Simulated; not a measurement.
# LaGe2: what a guessed cell relaxes into, part 2 of 2

Where does this trial cell of LaGe2 go when cell and atoms are let free?

DFT PBE, scalar-relativistic, plane waves, PAW. The steps go on from the part before.

## Step 5: What came out

This closing draws on all 2 parts.

```
                              quantity                                                                      value
symmetry at the end (tolerance 0.05 Å)                                                space group Fd-3m (No. 227)
                     conventional cell  a = 8.174 Å, b = 8.174 Å, c = 8.174 Å, α = 90.00°, β = 90.00°, γ = 90.00°
                                volume                                                              22.75 Å³/atom
              energy over the elements                                                              -0.48 eV/atom
                       gap on the mesh                                                               none (metal)
```

In words: The space group Fd-3m (No. 227) is kept, at nearly the size of the first guess. A negative formation energy is needed for stability but isn't enough; other structures and compounds were not set against it here. No finished test with a distortion of lower symmetry is shown, so the end may be a saddle point. Spin-orbit coupling is left out for La.

Time and hardware: 3 of the runs behind this (inputs of 6 atoms) took 3.7 to 43 s of wall time each, on one thread of Intel Xeon Platinum 8259CL (Skylake/Cascade Lake). Of these: PBE single point, 3.7 s; PBE cell relaxation, 43 s. The times give a sense of scale, and aren't a controlled comparison. The hosts were shared with other jobs. The program was a development build.
